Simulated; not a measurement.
# SnO: stress in a strained cell

Aim: deform SnO (equal xx and yy strain of +2 %) and compute stress, forces and field gradients with LAPW, PAW and all-electron datasets made for the crystal.

Program: an electronic-structure code. Level of theory: DFT PBE, scalar-relativistic. These are calculated values, not measurements.

### 1 The starting structure

The structure is tetragonal, space group P4/nmm (No. 129). The conventional cell has a = 3.802 Å, b = 3.802 Å, c = 4.836 Å, α = 90.00°, β = 90.00°, γ = 90.00°. Around Sn (site symmetry 4mm) lie 4 O at 2.22 Å. O (site symmetry -4m2) is surrounded by 4 Sn at 2.22 Å.

Coordinates:

```
CELL_PARAMETERS angstrom
3.80200 0.00000 0.00000
0.00000 3.80200 0.00000
0.00000 0.00000 4.83600
ATOMIC_POSITIONS crystal
Sn 0.00000 0.50000 0.23850
Sn 0.50000 0.00000 0.76150
O 0.00000 0.00000 0.00000
O 0.50000 0.50000 0.00000
```

Atoms are numbered in the order of the input: Sn1, Sn2, O3, O4.

### 2 The deformed structure

Space group P4/nmm before, P4/nmm after.

### 3 LAPW, all electrons

input.yaml

```yaml
crystal:
  lattice:
    - [3.87804, 0.0, 0.0]
    - [0.0, 3.87804, 0.0]
    - [0.0, 0.0, 4.836]
  atoms:
    - { symbol: Sn, position: [0.0, 0.5, 0.2385] }
    - { symbol: Sn, position: [0.5, 0.0, 0.7615] }
    - { symbol: O, position: [0.0, 0.0, 0.0] }
    - { symbol: O, position: [0.5, 0.5, 0.0] }
kpoints:
  mp_grid: { grid: [8, 8, 6] }
  band_path:
    path:
      - [0.0, 0.0, 0.0]
      - [0.0, 0.5, 0.0]
      - [0.5, 0.5, 0.0]
      - [0.0, 0.0, 0.0]
      - [0.0, 0.0, 0.5]
      - [0.0, 0.5, 0.5]
      - [0.5, 0.5, 0.5]
      - [0.0, 0.0, 0.5]
      - [0.0, 0.5, 0.0]
    npoints: 5
scf:
  occupations: { method: fermi_dirac, width: 0.01 }
hamiltonian:
  xc: pbe
  pseudopotentials: { kind: all_electron, lapw: { basis_error: 0.001 } }
output:
  forces: true
  stress: true
  eigenvalues: true
```

Started as:

```bash
dft run input.yaml --threads 1 --pin off --max-ram 4096MiB --backend cpu --events-out ev --progress --plain --runs-dir out
```

The program printed:

```text
LAPW: plane waves up to 9.373 Å⁻¹, error target 1.0e-3 eV per atom; small_component_spin mean_spin; O in spheres of 1.002 Å, 8 of its electrons in bands, Dirac shells []; Sn in spheres of 1.254 Å, 22 of its electrons in bands, Dirac shells []
Engine: dft
Pseudopotentials: kind: all_electron
Pseudopotential: Sn, LAPW, valence charge 22, Koelling and Harmon's equation, gaussian nucleus
Pseudopotential: O, LAPW, valence charge 8, Koelling and Harmon's equation, gaussian nucleus
Functional definition: PBE
  parameter kappa = 0.804
  parameter beta = 0.06672455060314922
  exchange = pbe_x(kappa = kappa, mu = beta*pi^2/3)
  correlation = pbe_c(beta = beta)
Crystal: 4 atoms, lattice volume = 72.730 Å³
Basis set: ecut = 334.72578322665265 eV, 1011 PW (Γ), exchange–correlation at level 2
Bands: 36, of which v1, the nominal top of the filled ones, is band 30 counted from 1 (29 counted from 0)
Symmetry: 16 space group operations
Space group: P4/nmm (ITA 129), of the structure as read, at distance tolerance 4.2e-5 Å
k-points: 60 of 384
Non-local potential: Sn, projectors of the file, none
Non-local potential: O, projectors of the file, none
Initial density: superposition of atomic densities (chi_scale 0.1, normalization cell, long waves kept (reshape's long-wave potential 0.21 eV rms))
Initial wavefunctions: plane waves of lowest kinetic energy (no species holds an atomic orbital)
Functional: x = pbe(κ = 0.804, μ = 0.2195149727645171), c = pbe(β = 0.06672455060314922)
iter 1 solved again at ethr=1.29e-2 eV; its pass at ethr=1.00e-1 eV (dr2=7.75e0 eV) is discarded
SCF iter   1: F=—  HF=-340279.479557 eV  |F-HF|=—  |Δ(HF+E_count)|=         —  Δρ=8.57e-2  dr2=7.75e0  ethr=1.29e-2  ⟨swp⟩=2.0  Hψ=13913  notcnv=0
preconditioner: auto → Resta (q_TF=auto, 2.642 Å⁻¹)  ε∞=3.1  [insulator: Δε(μ)=1.288 eV  Ē_g=19.135 eV  σ=0.010 eV  W_gap=1.00  n_scr=28 (ndim 8)  ℏωp=27.5 eV  f_vac=0.013  D(μ)=0.00/eV (n_scr^D=0)  ε∞_Penn≈3.1]
iter 2 solved again at ethr=9.59e-4 eV; its pass at ethr=1.29e-2 eV (dr2=5.76e-1 eV) is discarded
SCF iter   2: F=—  HF=-340276.556208 eV  |F-HF|=—  |Δ(HF+E_count)|=    2.92e0  Δρ=2.51e-2  dr2=5.76e-1  ethr=9.59e-4  ⟨swp⟩=2.0  Hψ=11695  notcnv=0
SCF iter   3: F=—  HF=-340275.783920 eV  |F-HF|=—  |Δ(HF+E_count)|=   7.72e-1  Δρ=2.09e-2  dr2=4.47e-1  ethr=9.59e-4  ⟨swp⟩=3.0  Hψ=7248  notcnv=0
SCF iter   4: F=—  HF=-340275.757317 eV  |F-HF|=—  |Δ(HF+E_count)|=         —  Δρ=6.91e-3  dr2=6.53e-2  ethr=7.45e-4  ⟨swp⟩=3.0  Hψ=6690  notcnv=0
the basis was enlarged: its passes take 629.6 KiB over the memory plan, 1 of 1 planned eigensolver slots
SCF iter   5: F=—  HF=-340275.739139 eV  |F-HF|=—  |Δ(HF+E_count)|=   1.82e-2  Δρ=3.75e-3  dr2=1.72e-2  ethr=1.09e-4  ⟨swp⟩=2.0  Hψ=6480  notcnv=0
SCF iter   6: F=—  HF=-340275.732189 eV  |F-HF|=—  |Δ(HF+E_count)|=   6.95e-3  Δρ=3.82e-4  dr2=1.64e-4  ethr=2.86e-5  ⟨swp⟩=2.9  Hψ=6572  notcnv=0
SCF iter   7: F=—  HF=-340275.732210 eV  |F-HF|=—  |Δ(HF+E_count)|=   2.04e-5  Δρ=2.14e-4  dr2=4.74e-5  ethr=2.73e-7  ⟨swp⟩=3.0  Hψ=6459  notcnv=0
SCF iter   8: F=—  HF=-340275.732219 eV  |F-HF|=—  |Δ(HF+E_count)|=   9.32e-6  Δρ=8.02e-5  dr2=6.94e-6  ethr=7.90e-8  ⟨swp⟩=3.0  Hψ=6489  notcnv=0
SCF iter   9: F=—  HF=-340275.732223 eV  |F-HF|=—  |Δ(HF+E_count)|=   3.62e-6  Δρ=3.30e-5  dr2=1.34e-6  ethr=1.16e-8  ⟨swp⟩=3.0  Hψ=6380  notcnv=0
SCF iter  10: F=-340275.732223 eV  HF=-340275.732223 eV  |F-HF|=4.66e-8  |Δ(HF+E_count)|=   5.65e-7  Δρ=6.86e-6  dr2=5.96e-8  ethr=2.24e-9  ⟨swp⟩=3.0  Hψ=6419  notcnv=0
SCF 1 converged in 10 iterations: F = -340275.732223 eV  dr2 = 5.96e-8
NSCF: frozen V_eff on 41 k-points
SCF converged after 10 iterations
Free energy (F): -340275.732223 eV
Harris-Foulkes:  -340275.732223 eV  (|F-HF|=4.66e-8)
Internal energy: -340275.732223 eV  (E = F + TS)
E sigma→0 (E₀):  -340275.732223 eV
Entropy (-TS):   -0.000000 eV (-0.000 meV/atom)
Fermi energy:    11.612877 eV
--- Per-component energies (eV) ---
  E_band       = -3447.481468
  E_kinetic    = 357656.289180
  E_xc         = -9461.050124
  E_electrostatic = -688470.971279  (all electrons and nuclei)
  E_smearing   = -0.000000  (= −TS)
  E_closure    = 0.000000  (closes the sum)
  E_atoms      = -340253.027698  (free atoms, spherical and without spin; not in F)
  Σ components = -340275.732223   (vs F -340275.732223, Δ=0.00e0)
  Basis errors (estimates in eV, not in F): energy 4.5e-4 per atom: plane waves 4.0e-4 (2.4e-4 summed), levels above the bands 1.9e-292, relativity 3.8e-8, radial functions 4.5e-5, core shells 1.1e-6; eigenvalues (radial functions only) 4.1e-6; not estimated: angular momenta, meshes, grids; target (lapw.basis_error) 1.0e-3; muffin-tin radii O 1.002 Å, Sn 1.254 Å
--- Forces (eV/Å), atoms counted from 1 ---
  atom   1  Sn     0.00000000     0.00000000    -0.09535335
  atom   2  Sn     0.00000000     0.00000000     0.09535335
  atom   3  O     -0.00000000     0.00000000     0.00000000
  atom   4  O     -0.00000000     0.00000000    -0.00000000
  max |Σ_I F_I| component: 2.60e-18 eV/Å
--- Stress (GPa, compression-positive) ---
       -0.194194       0.000000       0.000000
        0.000000      -0.194194       0.000000
        0.000000       0.000000       0.833311
  P = ⅓ Tr σ = 0.1483 GPa (1.483 kbar)
--- Band table (eV; the first three rows and the last of 60) ---
  k-point 0: bands = ["-494.7307", "-494.7307", "-117.8242", "-117.8242", "-73.6281", "-73.6281", "-73.6277", "-73.6277", "-73.5901", "-73.5894", "-10.2812", "-9.9202", "-9.9202", "-9.9128", "-9.8877", "-9.8762", "-9.8358", "-9.8303", "-9.8103", "-9.8103", "-8.1890", "-5.8302", "4.3067", "5.0346", "5.6480", "5.6480", "8.3512", "8.5902", "8.5902", "11.4815", "13.5832", "16.0517", "16.1525", "16.1525", "17.2987", "17.2987"]
  k-point 1: bands = ["-494.7307", "-494.7307", "-117.8242", "-117.8242", "-73.6281", "-73.6281", "-73.6277", "-73.6277", "-73.5901", "-73.5895", "-10.2773", "-9.9167", "-9.9146", "-9.9146", "-9.8847", "-9.8729", "-9.8388", "-9.8330", "-9.8166", "-9.8166", "-8.1803", "-5.8304", "3.5971", "5.6769", "5.6769", "6.0050", "8.3318", "8.5866", "8.5866", "11.2709", "13.3203", "15.4761", "15.4761", "15.9890", "18.1100", "18.1100"]
  k-point 2: bands = ["-494.7307", "-494.7307", "-117.8242", "-117.8242", "-73.6280", "-73.6280", "-73.6278", "-73.6278", "-73.5900", "-73.5896", "-10.2693", "-9.9245", "-9.9004", "-9.9004", "-9.8771", "-9.8641", "-9.8464", "-9.8409", "-9.8322", "-9.8322", "-8.1626", "-5.8308", "2.9652", "5.7364", "5.7364", "7.3811", "8.2935", "8.5784", "8.5784", "10.4714", "13.1639", "14.7661", "14.7661", "15.4368", "19.0533", "19.1090"]
  k-point 59: bands = ["-494.7307", "-494.7307", "-117.8242", "-117.8242", "-73.6282", "-73.6282", "-73.6279", "-73.6279", "-73.5898", "-73.5898", "-10.1880", "-10.1880", "-9.8913", "-9.8913", "-9.8646", "-9.8646", "-9.8409", "-9.8409", "-9.8130", "-9.8130", "-6.6503", "-6.6503", "2.9742", "2.9742", "6.3374", "6.3374", "8.9429", "8.9429", "9.2306", "9.2306", "14.0062", "14.0062", "15.6240", "15.6240", "17.0607", "17.0607"]
```

Wall time 41 s (1 thread of Intel Xeon Platinum 8488C (Sapphire Rapids), shared host); peak memory 0.64 GiB.

This run gives: pressure 0.15 GPa; gap 0.25 eV, indirect from Γ–X to M; largest force 0.095 eV/Å.

### 4 PAW with frozen cores

input.yaml

```yaml
crystal:
  lattice:
    - [3.87804, 0.0, 0.0]
    - [0.0, 3.87804, 0.0]
    - [0.0, 0.0, 4.836]
  atoms:
    - { symbol: Sn, position: [0.0, 0.5, 0.2385] }
    - { symbol: Sn, position: [0.5, 0.0, 0.7615] }
    - { symbol: O, position: [0.0, 0.0, 0.0] }
    - { symbol: O, position: [0.5, 0.5, 0.0] }
kpoints:
  mp_grid: { grid: [8, 8, 6] }
scf:
  occupations: { method: fermi_dirac, width: 0.01 }
hamiltonian:
  xc: pbe
  pseudopotentials: { kind: paw }
output:
  forces: true
  stress: true
  eigenvalues: true
  efg: { contact_densities: true }
```

Started as:

```bash
dft run input.yaml --threads 1 --pin off --max-ram 4096MiB --backend cpu --events-out ev --progress --plain --runs-dir out
```

The program printed:

```text
Sn: output.efg is read without spin–orbit coupling, which moves field gradients at and beside such atoms by some per cent and up to a factor of two; PAW files take it under magnetization.noncollinear and magnetization.spin_orbit
[... 1 set-up line as earlier in the session ...]
Pseudopotentials: kind: paw
Pseudopotential: Sn, paw, valence charge 14, recommended cutoff 420 eV (normal)
Pseudopotential: O, paw, valence charge 6, recommended cutoff 420 eV (normal)
[... 5 set-up lines as earlier in the session ...]
Crystal: 4 atoms, lattice volume = 72.730 Å³
Basis set: ecut = 420 eV, 1433 PW (Γ), exchange–correlation on 54×54×72 points (8 copies of the dense FFT grid, shifted against one another)
Bands: 24, of which v1, the nominal top of the filled ones, is band 20 counted from 1 (19 counted from 0)
[... 2 set-up lines as earlier in the session ...]
k-points: 60 of 384
Non-local potential: Sn, projectors of the file, l = 0: 2, l = 1: 2, l = 2: 2, l = 3: 2
Non-local potential: O, projectors of the file, l = 0: 2, l = 1: 2, l = 2: 1
PAW form: soft (Blöchl's): semilocal exchange-correlation on the pseudo side does not see the compensation charge
PAW one-centre angular grid: Sn, 590 points (default); XC on 64 Gauss nodes
PAW one-centre angular grid: O, 110 points (default); XC on 64 Gauss nodes
Initial density: superposition of atomic densities (neutral atoms: chi_scale 0, normalization atom), corrected by the library's trained network
Initial wavefunctions: pseudopotential atomic-orbital guess
[... 1 set-up line as earlier in the session ...]
SCF iter   1: F=—  HF=-13183.392135 eV  |F-HF|=—  |Δ(HF+E_count)|=         —  Δρ=1.23e-3  dr2=5.49e-4  ethr=1.77e-3  ⟨swp⟩=6.2  Hψ=6833  notcnv=0
preconditioner: auto → Resta (q_TF=auto, 2.470 Å⁻¹)  ε∞=3.4  [insulator: Δε(μ)=0.259 eV  Ē_g=17.905 eV  σ=0.010 eV  W_gap=1.00  n_scr=18 (ndim 8)  ℏωp=27.5 eV  f_vac=0.020  D(μ)=0.00/eV (n_scr^D=0)  ε∞_Penn≈3.4]
SCF iter   2: F=—  HF=-13183.391969 eV  |F-HF|=—  |Δ(HF+E_count)|=   1.67e-4  Δρ=7.47e-4  dr2=2.91e-4  ethr=1.37e-6  ⟨swp⟩=2.1  Hψ=3358  notcnv=0
SCF iter   3: F=—  HF=-13183.392320 eV  |F-HF|=—  |Δ(HF+E_count)|=   3.52e-4  Δρ=3.91e-4  dr2=6.88e-5  ethr=7.28e-7  ⟨swp⟩=2.0  Hψ=2879  notcnv=0
SCF iter   4: F=—  HF=-13183.392353 eV  |F-HF|=—  |Δ(HF+E_count)|=   3.31e-5  Δρ=1.75e-4  dr2=1.52e-5  ethr=1.72e-7  ⟨swp⟩=2.0  Hψ=2115  notcnv=0
SCF iter   5: F=—  HF=-13183.392352 eV  |F-HF|=—  |Δ(HF+E_count)|=   1.75e-6  Δρ=7.97e-5  dr2=4.61e-6  ethr=3.81e-8  ⟨swp⟩=2.0  Hψ=2007  notcnv=0
SCF iter   6: F=—  HF=-13183.392351 eV  |F-HF|=—  |Δ(HF+E_count)|=   2.46e-7  Δρ=1.31e-5  dr2=1.10e-7  ethr=1.15e-8  ⟨swp⟩=2.0  Hψ=2636  notcnv=0
SCF iter   7: F=-13183.392352 eV  HF=-13183.392352 eV  |F-HF|=2.71e-8  |Δ(HF+E_count)|=   6.94e-8  Δρ=6.60e-6  dr2=2.90e-8  ethr=2.50e-10  ⟨swp⟩=5.0  Hψ=4945  notcnv=0
SCF 1 converged in 7 iterations: F = -13183.392352 eV  dr2 = 2.90e-8
SCF converged after 7 iterations
Free energy (F): -13183.392352 eV
Harris-Foulkes:  -13183.392352 eV  (|F-HF|=2.71e-8)
Internal energy: -13183.392352 eV  (E = F + TS)
E sigma→0 (E₀):  -13183.392352 eV
Entropy (-TS):   -0.000000 eV (-0.000 meV/atom)
Fermi energy:    9.398083 eV
--- Per-component energies (eV) ---
  E_band       = -202.339806
  E_kinetic    = 721.906438
  E_local      = -2708.858975  (includes V_loc(G=0)·N_el)
  E_nonlocal   = 31.823362
  E_hartree    = 1456.810656
  E_xc         = -912.522500
  E_vxc        = -379.963543  (∫ρ·V_xc dr)
  E_paw        = -8588.240719  (= ΣΔE_a)
  E_vpaw       = -780.878015  (= ΣTr[D̂ρ^β])
  E_aug_tail   = 0.004779  (compensation charges beyond the density's cutoff)
  E_ewald      = -3184.315392
  E_smearing   = -0.000000  (= −TS)
  E_closure    = -0.000000  (closes the sum)
  Σ components = -13183.392352   (vs F -13183.392352, Δ=0.00e0)
--- Forces (eV/Å), atoms counted from 1 ---
  atom   1  Sn     0.00000000     0.00000000    -0.09133239
  atom   2  Sn     0.00000000     0.00000000     0.09133239
  atom   3  O      0.00000000     0.00000000     0.00000000
  atom   4  O      0.00000000     0.00000000    -0.00000000
  max |Σ_I F_I| component: 1.39e-17 eV/Å
--- Stress (GPa, compression-positive) ---
       -0.157661       0.000000       0.000000
        0.000000      -0.157661       0.000000
        0.000000       0.000000       0.854620
  P = ⅓ Tr σ = 0.1798 GPa (1.798 kbar)
--- PAW observables at the nuclei: V_zz in 10²¹ V/m², potentials from the cell's mean, atoms counted from 1 ---
  atom   1  Sn V_zz =   -16.184602   η = 0.0000   by run symmetry: allowed
            electrostatic potential = -8172.476557 V   contact ρ = 1236426.384753 e/Å³
  atom   2  Sn V_zz =   -16.184602   η = 0.0000   by run symmetry: allowed
            electrostatic potential = -8172.476557 V   contact ρ = 1236426.384753 e/Å³
  atom   3  O  V_zz =    -0.292581   η = 0.0000   by run symmetry: allowed
            electrostatic potential = -625.115434 V   contact ρ = 2159.332961 e/Å³
  atom   4  O  V_zz =    -0.292581   η = 0.0000   by run symmetry: allowed
            electrostatic potential = -625.115434 V   contact ρ = 2159.332961 e/Å³
--- Band table (eV; the first three rows and the last of 60) ---
  k-point 0: bands = ["-12.4922", "-12.1257", "-12.1257", "-12.1224", "-12.0972", "-12.0807", "-12.0454", "-12.0347", "-12.0156", "-12.0156", "-10.4066", "-8.0465", "2.0901", "2.8194", "3.4314", "3.4314", "6.1352", "6.3743", "6.3743", "9.2678", "11.3658", "13.8398", "13.9369", "13.9369"]
  k-point 1: bands = ["-12.4883", "-12.1263", "-12.1201", "-12.1201", "-12.0942", "-12.0774", "-12.0484", "-12.0375", "-12.0219", "-12.0219", "-10.3979", "-8.0467", "1.3810", "3.4605", "3.4605", "3.7891", "6.1160", "6.3702", "6.3702", "9.0567", "11.1041", "13.2616", "13.2616", "13.7771"]
  k-point 2: bands = ["-12.4803", "-12.1342", "-12.1059", "-12.1059", "-12.0866", "-12.0686", "-12.0560", "-12.0454", "-12.0375", "-12.0375", "-10.3802", "-8.0472", "0.7491", "3.5200", "3.5200", "5.1648", "6.0778", "6.3617", "6.3617", "8.2560", "10.9493", "12.5520", "12.5520", "13.2244"]
  k-point 59: bands = ["-12.3954", "-12.3954", "-12.1009", "-12.1009", "-12.0741", "-12.0741", "-12.0461", "-12.0461", "-12.0174", "-12.0174", "-8.8660", "-8.8660", "0.7570", "0.7570", "4.1209", "4.1209", "6.7295", "6.7295", "7.0146", "7.0146", "11.7911", "11.7911", "13.4079", "13.4079"]
```

Wall time 4.7 s (1 thread of Intel Xeon Platinum 8488C (Sapphire Rapids), shared host); peak memory 0.46 GiB.

This run gives: pressure 0.18 GPa; gap on the k mesh 0.25 eV; largest force 0.091 eV/Å; Vzz Sn1 -16.18 (η = 0.00), O3 -0.29 (η = 0.00) (10²¹ V/m²).

(Continued in part 2 of 2.)
